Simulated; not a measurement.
# ClFH4Si3: single points with varied inputs, part 2 of 2

Gaussian basis; the settings change from run to run. The steps go on from the part before.

### Step 7. SPW92/pcseg-2

File in.yaml:

```yaml
crystal:
  periodic: [false, false, false]
  atoms:
    - {symbol: F, position_ang: [-1.265761, -0.360081, 2.442421]}
    - {symbol: Si, position_ang: [-0.429296, 0.290544, 1.245033]}
    - {symbol: Si, position_ang: [1.244899, -0.600661, -0.109842]}
    - {symbol: Si, position_ang: [-0.791570, 0.194580, -1.007771]}
    - {symbol: Cl, position_ang: [-1.180158, 1.774161, -2.259398]}
    - {symbol: H, position_ang: [0.055374, 1.636797, 1.644173]}
    - {symbol: H, position_ang: [2.560320, 0.087727, -0.072965]}
    - {symbol: H, position_ang: [1.390174, -2.048515, -0.408635]}
    - {symbol: H, position_ang: [-1.495381, -1.020753, -1.490115]}
basis:
  gaussian: {orbitals: pcseg-2}
hamiltonian: {xc: {name: SPW92}}
output: {forces: true}
```

Command:

```sh
dft run in.yaml --threads 4 --pin off --events-out ev --progress --plain --max-ram 10444MiB
```

Log, cut to the lines that bear on the results:

```text
Functional definition: SPW92
  name "SPW92"
  cite "Dirac, Proc. Camb. Phil. Soc. 26, 376 (1930) doi:10.1017/S0305004100016108"
  cite "Slater, Phys. Rev. 81, 385 (1951) doi:10.1103/PhysRev.81.385"
  cite "Perdew & Wang, Phys. Rev. B 45, 13244 (1992) doi:10.1103/PhysRevB.45.13244"
[...]
1407 factors; their error is unknown
[...]
mean field -38789.97052350 eV, -1425.5051239521 hartree, gradient 8.1e-6 eV, S^2 0.000000; 0 other end points of the search recorded, 0 dependent functions left out
[...]
reference -38789.97057743 eV, -1425.5051259340 hartree; 36, 36 occupied and 186, 186 virtual orbitals, 1407 factors
Total energy: -38789.97057743 eV, -1425.5051259340 hartree
Atom 0 at    -1.265761    -0.360081     2.442421 Å, force     0.025407     0.004563    -0.017286 eV/Å
Atom 1 at    -0.429296     0.290544     1.245033 Å, force    -0.038922    -0.203510    -0.218986 eV/Å
Atom 2 at     1.244899    -0.600661    -0.109842 Å, force    -0.308589     0.145356     0.067757 eV/Å
Atom 3 at    -0.791570     0.194580    -1.007771 Å, force     0.134628     0.202001     0.187709 eV/Å
Atom 4 at    -1.180158     1.774161    -2.259398 Å, force     0.019859    -0.072058     0.039861 eV/Å
Atom 5 at     0.055374     1.636797     1.644173 Å, force     0.072202     0.160415     0.038818 eV/Å
Atom 6 at     2.560320     0.087727    -0.072965 Å, force     0.154384     0.079263     0.021497 eV/Å
Atom 7 at     1.390174    -2.048515    -0.408635 Å, force     0.006771    -0.159693    -0.059163 eV/Å
Atom 8 at    -1.495381    -1.020753    -1.490115 Å, force    -0.065740    -0.156336    -0.060207 eV/Å
Dipole moment:     0.239374    -0.111927    -0.033970 e Å
```

Run time: 1.4 s. Hardware: 4 threads of Arm Neoverse V2, shared host.

Largest force 0.348 eV/Å, dipole 1.28 D.

### Step 8. CAM-B3LYP/def2-TZVPD

Set apart from the defaults: D4 dispersion.

Changes to in.yaml since step 7:

```diff
@@ -13,4 +13,4 @@
 basis:
-  gaussian: {orbitals: pcseg-2}
-hamiltonian: {xc: {name: SPW92}}
+  gaussian: {orbitals: def2-TZVPD}
+hamiltonian: {xc: {name: CAM-B3LYP}, dispersion: d4}
 output: {forces: true}
```

Same command.

Log, cut to the lines that bear on the results:

```text
Functional definition: CAM-B3LYP
  name "CAM-B3LYP"
  cite "Yanai, Tew & Handy, Chem. Phys. Lett. 393, 51 (2004) doi:10.1016/j.cplett.2004.06.011"
  cite "Iikura, Tsuneda, Yanai & Hirao, J. Chem. Phys. 115, 3540 (2001) doi:10.1063/1.1383587"
  cite "Becke, Phys. Rev. A 38, 3098 (1988) doi:10.1103/PhysRevA.38.3098"
  cite "Lee, Yang & Parr, Phys. Rev. B 37, 785 (1988) doi:10.1103/PhysRevB.37.785"
  cite "Vosko, Wilk & Nusair, Can. J. Phys. 58, 1200 (1980) doi:10.1139/p80-159"
[...]
  # Exact exchange under (alpha + beta erf(omega r))/r, Becke's under what is left of 1/r.
[...]
1549 factors; their error is unknown
530 factors; integrals over basis functions are off by at most 3.6e-5 eV
[...]
mean field -38941.74556985 eV, -1431.0827540287 hartree, gradient 8.0e-5 eV, S^2 0.000000; 0 other end points of the search recorded, 0 dependent functions left out
[...]
Total energy: -38941.99354599 eV, -1431.0918669839 hartree
Atom 0 at    -1.265761    -0.360081     2.442421 Å, force    -0.002329    -0.001271    -0.014698 eV/Å
Atom 1 at    -0.429296     0.290544     1.245033 Å, force     0.112872     0.134460    -0.043974 eV/Å
Atom 2 at     1.244899    -0.600661    -0.109842 Å, force     0.064985    -0.049960    -0.024920 eV/Å
Atom 3 at    -0.791570     0.194580    -1.007771 Å, force    -0.002159    -0.208421     0.035023 eV/Å
Atom 4 at    -1.180158     1.774161    -2.259398 Å, force    -0.004670     0.029272    -0.013073 eV/Å
Atom 5 at     0.055374     1.636797     1.644173 Å, force    -0.073784    -0.126729    -0.009863 eV/Å
Atom 6 at     2.560320     0.087727    -0.072965 Å, force    -0.136682    -0.067934    -0.016066 eV/Å
Atom 7 at     1.390174    -2.048515    -0.408635 Å, force    -0.004048     0.144867     0.048846 eV/Å
Atom 8 at    -1.495381    -1.020753    -1.490115 Å, force     0.045814     0.145717     0.038725 eV/Å
Dipole moment:     0.229932    -0.101613    -0.039840 e Å
```

Run time: 7.5 s. Hardware: 4 threads of Arm Neoverse V2, shared host; peak memory 1.1 GiB.

Largest force 0.211 eV/Å, dipole 1.22 D.

### Step 9. SPW92/cc-pVDZ

Set apart from the defaults: high accuracy.

Changes to in.yaml since step 8:

```diff
@@ -13,4 +13,5 @@
 basis:
-  gaussian: {orbitals: def2-TZVPD}
-hamiltonian: {xc: {name: CAM-B3LYP}, dispersion: d4}
+  gaussian: {orbitals: cc-pVDZ}
+hamiltonian: {xc: {name: SPW92}}
+accuracy: high
 output: {forces: true}
```

Launched as before.

Log, cut to the lines that bear on the results:

```text
Functional definition: SPW92
  name "SPW92"
  cite "Dirac, Proc. Camb. Phil. Soc. 26, 376 (1930) doi:10.1017/S0305004100016108"
  cite "Slater, Phys. Rev. 81, 385 (1951) doi:10.1103/PhysRev.81.385"
  cite "Perdew & Wang, Phys. Rev. B 45, 13244 (1992) doi:10.1103/PhysRevB.45.13244"
[...]
2407 factors; integrals over basis functions are off by at most 3.9e-9 eV
[...]
mean field -38785.73706848 eV, -1425.3495473498 hartree, gradient 2.5e-8 eV, S^2 0.000000; 0 other end points of the search recorded, 0 dependent functions left out
[...]
reference -38785.73707214 eV, -1425.3495474843 hartree; 36, 36 occupied and 70, 70 virtual orbitals, 2407 factors
Total energy: -38785.73707214 eV, -1425.3495474843 hartree
Atom 0 at    -1.265761    -0.360081     2.442421 Å, force    -0.916127    -0.728580     1.336016 eV/Å
Atom 1 at    -0.429296     0.290544     1.245033 Å, force     0.700236     0.353495    -1.336966 eV/Å
Atom 2 at     1.244899    -0.600661    -0.109842 Å, force    -0.272533     0.151891     0.085072 eV/Å
Atom 3 at    -0.791570     0.194580    -1.007771 Å, force     0.189101    -0.020654     0.409842 eV/Å
Atom 4 at    -1.180158     1.774161    -2.259398 Å, force    -0.100904     0.428370    -0.351166 eV/Å
Atom 5 at     0.055374     1.636797     1.644173 Å, force     0.175477     0.400384     0.089586 eV/Å
Atom 6 at     2.560320     0.087727    -0.072965 Å, force     0.380524     0.202172     0.030146 eV/Å
Atom 7 at     1.390174    -2.048515    -0.408635 Å, force     0.028008    -0.409453    -0.113935 eV/Å
Atom 8 at    -1.495381    -1.020753    -1.490115 Å, force    -0.183782    -0.377625    -0.148595 eV/Å
Dipole moment:     0.210116    -0.102416    -0.018231 e Å
```

It took 3.2 s on 4 threads of Arm Neoverse V2, shared host.

Largest force 1.776 eV/Å, dipole 1.13 D.

### Step 10. r2SCAN50/STO-3G

Options: atoms shaken by 0.08 Å, a point charge of -1.00 e beside it.

File in.yaml:

```yaml
crystal:
  periodic: [false, false, false]
  atoms:
    - {symbol: F, position_ang: [-1.316698, -0.433150, 2.386963]}
    - {symbol: Si, position_ang: [-0.421080, 0.148822, 1.302072]}
    - {symbol: Si, position_ang: [1.343485, -0.593242, -0.063721]}
    - {symbol: Si, position_ang: [-0.768537, 0.178336, -1.079504]}
    - {symbol: Cl, position_ang: [-1.239919, 1.680252, -2.167960]}
    - {symbol: H, position_ang: [-0.082275, 1.554196, 1.585974]}
    - {symbol: H, position_ang: [2.669332, -0.092423, -0.239886]}
    - {symbol: H, position_ang: [1.459335, -2.044956, -0.424587]}
    - {symbol: H, position_ang: [-1.490483, -1.043465, -1.540249]}
basis:
  gaussian: {orbitals: STO-3G, point_charges: [{charge: -1.00, position_ang: [7.056, 0.907, -0.340]}]}
hamiltonian: {xc: {name: r2SCAN50}}
```

The command is unchanged.

Log, cut to the lines that bear on the results:

```text
Functional definition: r2SCAN50
  name "r2SCAN50"
  cite "Bursch, Neugebauer, Ehlert & Grimme, J. Chem. Phys. 156, 134105 (2022) doi:10.1063/5.0086040"
  cite "Furness, Kaplan, Ning, Perdew & Sun, J. Phys. Chem. Lett. 11, 8208 (2020) doi:10.1021/acs.jpclett.0c02405"
  cite "Furness, Kaplan, Ning, Perdew & Sun, J. Phys. Chem. Lett. 11, 9248 (2020) doi:10.1021/acs.jpclett.0c03077"
  parent r2scan
[...]
514 factors; integrals over basis functions are off by at most 2.0e-5 eV
[...]
mean field -38485.63588756 eV, -1414.3210323670 hartree, gradient 3.2e-5 eV, S^2 0.000000; 0 other end points of the search recorded, 0 dependent functions left out
reference -38485.63589124 eV, -1414.3210325021 hartree; 36, 36 occupied and 9, 9 virtual orbitals, 514 factors
Total energy: -38485.63589124 eV, -1414.3210325021 hartree
```

It took 1 s on 4 threads of Arm Neoverse V2, shared host.

### Step 11. The runs in one table

```
               level  charge  multiplicity              geometry  functions  energy (eV)     time
 wB97X-V/aug-cc-pVTZ       0             1               relaxed        338   -38935.322     23 s
 CCSD(T)/aug-cc-pVDZ      -1             2                shaken        167   -38878.691  2.9 min
       wB97X/pcseg-2       0             3               relaxed        222   -38937.548     41 s
       B97M-V/STO-3G       1             2               relaxed         45   -38478.477     18 s
  B3LYP/ANO-RCC-VTZP      -1             2               relaxed        222   -39035.360     27 s
       SPW92/pcseg-2       0             1               relaxed        222   -38789.971    1.4 s
CAM-B3LYP/def2-TZVPD       0             1               relaxed        251   -38941.994    7.5 s
       SPW92/cc-pVDZ       0             1               relaxed        106   -38785.737    3.2 s
     r2SCAN50/STO-3G       0             1  shaken, point charge         45   -38485.636      1 s
```

### Step 12. Results

This closing draws on all 2 parts.

```
                                         quantity                         value
                                             runs                             9
                                         quickest          r2SCAN50/STO-3G, 1 s
                                          slowest  CCSD(T)/aug-cc-pVDZ, 2.9 min
spread of total energies, same state and geometry                      156.3 eV
                  dipole, same state and geometry                1.13 to 1.28 D
```

In words: Run time spans a factor of 175, from r2SCAN50/STO-3G to CCSD(T)/aug-cc-pVDZ. The jobs differ in tasks and options as well as level. Total energies at one charge and spin differ by 156 eV between levels, so only differences within one level mean anything. At the PBE0-D4/def2-TZVP geometry and in the same state, the sound runs without point charges leave forces up to 1.78 eV/Å (SPW92/cc-pVDZ). At that geometry and state the dipole changes by 14 % between the lowest and highest value.
